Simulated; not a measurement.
# LaAl5Cl: from a guess to a relaxed structure

The task: take a trial cell of LaAl5Cl to zero force and stress.

Computed with an electronic-structure code (DFT PBE, scalar-relativistic, plane waves, PAW, unless a step's input says otherwise).

**1. The structure to begin with**

Symmetry: P4/mmm, No. 123, tetragonal system. Conventional cell: a = 4.347 Å, b = 4.347 Å, c = 6.980 Å, α = 90.00°, β = 90.00°, γ = 90.00°. La (site symmetry 4/mmm) is surrounded by 12 Al at 3.02 to 3.07 Å. Al (site symmetry 4/mmm) is surrounded by 8 Al at 3.02 Å and 4 La at 3.07 Å. Around Al (site symmetry 2mm) lie 2 Cl at 2.58 Å and 1 Al at 2.77 Å. Cl (site symmetry 4/mmm) is surrounded by 8 Al at 2.58 Å.

Coordinates:

```cif
data_structure
_symmetry_space_group_name_H-M 'P4/mmm'
_symmetry_Int_Tables_number 123
_cell_length_a 4.3467
_cell_length_b 4.3467
_cell_length_c 6.9797
_cell_angle_alpha 90.000
_cell_angle_beta 90.000
_cell_angle_gamma 90.000
_cell_volume 131.87
loop_
_atom_site_label
_atom_site_type_symbol
_atom_site_symmetry_multiplicity
_atom_site_Wyckoff_symbol
_atom_site_fract_x
_atom_site_fract_y
_atom_site_fract_z
_atom_site_occupancy
La1 La 1 a 0.00000 0.00000 0.00000 1
Al1 Al 1 c 0.50000 0.50000 0.00000 1
Al2 Al 4 i 0.50000 0.00000 0.69857 1
Cl1 Cl 1 b 0.00000 0.00000 0.50000 1
```

The cell is invented: species swapped into a database cell of TbIn5Rh (P4/mmm, No. 123), with La on the Tb sites, Al on the In sites and Cl on the Rh sites. The dimensions are guesses.

**2. A first look at the guess**

input.yaml reads:

```yaml
crystal:
  lattice:
    - [4.34671353, 0.0, 0.0]
    - [0.0, 4.34671353, 0.0]
    - [0.0, 0.0, 6.97970698]
  atoms:
    - { symbol: La, position: [0.0, 0.0, 0.0] }
    - { symbol: Al, position: [0.5, 0.5, 0.0] }
    - { symbol: Al, position: [0.5, 0.0, 0.69856846] }
    - { symbol: Al, position: [0.0, 0.5, 0.30143154] }
    - { symbol: Al, position: [0.5, 0.0, 0.30143154] }
    - { symbol: Al, position: [0.0, 0.5, 0.69856846] }
    - { symbol: Cl, position: [0.0, 0.0, 0.5] }
basis:
  ecutwfc: 420
kpoints:
  mp_grid: { grid: [4, 4, 4] }
hamiltonian:
  xc: pbe
scf:
  occupations: { method: gaussian, width: 0.1 }
  lower_state_search: "off"
output:
  forces: true
  stress: true
  eigenvalues: true
```

On the command line:

```
$ dft run input.yaml --threads 1 --pin off --max-ram 2048MiB --backend cpu --events-out ev --progress --plain --runs-dir out
```

Log, cut to the lines that bear on the results:

```text
Warning: RAYON_NUM_THREADS=1 ignored (pool sized by the plan → 1); use --threads N
[...]
Pseudopotentials: kind: paw
Pseudopotential: La, paw, valence charge 11, recommended cutoff 420 eV (normal), La.paw
Pseudopotential: Al, paw, valence charge 3, recommended cutoff 420 eV (normal), Al.paw
Pseudopotential: Cl, paw, valence charge 7, recommended cutoff 420 eV (normal), Cl.paw
Functional definition: PBE
[...]
Crystal: 7 atoms, lattice volume = 131.874 Å³
Basis set: ecut = 420 eV, 2583 PW (Γ), exchange–correlation on 60×60×96 points (8 copies of the dense FFT grid, shifted against one another)
Bands: 24, of which v1, the nominal top of the filled ones, is band 17 counted from 1 (16 counted from 0)
Symmetry: 16 space group operations
[...]
E sigma→0 (E₀):  -10014.815222 eV
Entropy (-TS):   -0.020937 eV (-2.991 meV/atom)
Fermi energy:    9.158756 eV
[...]
--- Forces (eV/Å), atoms counted from 1 ---
  atom   1  La     0.00000000     0.00000000     0.00000000
  atom   2  Al     0.00000000     0.00000000     0.00000000
  atom   3  Al     0.00000000     0.00000000     0.04519283
  atom   4  Al    -0.00000000     0.00000000    -0.04519283
  atom   5  Al     0.00000000     0.00000000    -0.04519283
  atom   6  Al    -0.00000000     0.00000000     0.04519283
  atom   7  Cl    -0.00000000     0.00000000     0.00000000
[...]
--- Stress (GPa, compression-positive) ---
       14.002760       0.000000       0.000000
        0.000000      14.002760       0.000000
        0.000000       0.000000       7.558086
  P = ⅓ Tr σ = 11.8545 GPa (118.545 kbar)
--- Band table (eV; the first three rows and the last of 18) ---
[... band rows left out ...]
[...]
```

Wall time 3.2 s (1 thread of Arm Neoverse V2, shared host); peak memory 0.37 GiB.

The probe gives pressure 11.9 GPa, largest force 0.05 eV/Å, gap on this mesh none (metal). A cheap, loose relaxation comes first.

[end of part 1 of 3]
